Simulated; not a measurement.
Geometry optimisation, DFT PBE, scalar-relativistic, plane waves, PAW.

Input file:

```yaml
crystal:
  lattice:
    - [5.282528, 0.0, 0.0]
    - [-2.641264, 8.670116, 0.0]
    - [0.0, 0.0, 17.745706]
  atoms:
    - { symbol: Nb, position: [0.8843941, 0.2687882, 0.0924825] }
    - { symbol: Nb, position: [0.1620087, 0.8240173, 0.1619857] }
    - { symbol: Ge, position: [0.0, 0.0, 0.0563517] }
    - { symbol: Ge, position: [0.5, 0.0, 0.0563517] }
    - { symbol: Sb, position: [0.5979215, 0.695843, 0.1820152] }
    - { symbol: Sb, position: [0.4484812, 0.3969625, 0.0724531] }
    - { symbol: Nb, position: [0.4307968, 0.3615937, 0.2342474] }
    - { symbol: Nb, position: [0.7084114, 0.9168228, 0.3037506] }
    - { symbol: Ge, position: [0.5464028, 0.0928055, 0.1981166] }
    - { symbol: Ge, position: [0.0464028, 0.0928055, 0.1981166] }
    - { symbol: Sb, position: [0.1443243, 0.7886485, 0.3237801] }
    - { symbol: Sb, position: [0.994884, 0.489768, 0.214218] }
    - { symbol: "N", position: [0.201324, 0.8732811, 0.4381739] }
    - { symbol: H, position: [0.2134855, 0.8666428, 0.4962162] }
basis:
  ecutwfc: 420.0
kpoints:
  mp_grid: { grid: [3, 2, 1] }
hamiltonian:
  xc: pbe
scf:
  occupations: { method: gaussian, width: 0.1 }
  lower_state_search: "off"
relax:
  f_tol: 0.03
  max_steps: 60
  adjacent_minimum: "off"
  constraints: [{ sites: [2, 3, 5] }]
```

Launched with:

```bash
$ dft run input.yaml --threads 4 --pin off --max-ram 10240MiB --backend cpu --events-out ev --progress --plain --runs-dir out
```

Where does it end, and by what steps?

The forces met the threshold. The force dipped under the threshold on the way, but the program's further checks kept it going. Limits of this set-up: coarse k mesh, thin slab, slab without dipole correction. After 27 steps the energy has fallen by 5.334 eV; H14 moved furthest, 3.25 Å. Parted: Nb2–Sb12 (3.04 → 3.84 Å), Sb11–N13 (2.16 → 3.49 Å). Joined: Ge3–Sb5 (3.70 → 2.97 Å), Ge4–Sb5 (3.70 → 2.97 Å), Nb8–N13 (3.52 → 1.77 Å).

```csv
step,energy less start (eV),largest force component (eV/Å),accepted
0,0.0000,2.524,yes
1,-0.8959,0.958,yes
2,-1.2910,1.216,yes
3,-1.6962,1.054,yes
4,-2.0669,1.206,yes
5,-2.5553,1.218,yes
6,-3.2458,1.506,yes
7,-4.0037,1.243,yes
8,-4.2439,2.116,yes
9,-4.4331,0.496,yes
10,-4.5147,0.352,yes
11,-4.5653,0.249,yes
12,-4.6293,0.343,yes
13,-4.7166,0.522,yes
14,-4.8427,0.767,yes
15,-4.9823,0.533,yes
16,-5.0864,0.668,yes
17,-5.1432,0.720,yes
18,-5.1612,1.189,yes
19,-5.2327,0.501,yes
20,-5.2761,0.262,yes
21,-5.2962,0.801,yes
22,-5.3222,0.231,yes
23,-5.3274,0.196,yes
24,-5.3331,0.093,yes
25,-5.3326,0.081,no
26,-5.3343,0.010,yes
27,-5.3344,0.014,yes
```

```xyz
14
Lattice="5.2825 0.0000 0.0000 -2.6413 8.6701 0.0000 0.0000 0.0000 17.7457" Properties=species:S:1:pos:R:3
Nb 3.962 2.222 1.683
Nb -1.317 7.075 2.789
Ge 0.000 0.000 1.000
Ge 2.641 0.000 1.000
Sb 1.320 6.268 2.143
Sb 1.321 3.442 1.286
Nb 1.286 2.932 3.906
Nb 1.315 7.390 5.023
Ge 2.613 0.664 3.628
Ge -0.018 0.661 3.615
Sb -1.328 6.263 5.550
Sb 3.931 3.605 4.423
N 1.319 8.334 6.525
H 1.325 8.982 7.315
```

Whether the end is a true minimum wasn't checked by a vibrational analysis.

Time of the run: 3 min on 4 threads of Intel(R) Xeon(R) 6975P-C (Granite Rapids), on a shared host, peak memory 1.7 GiB.
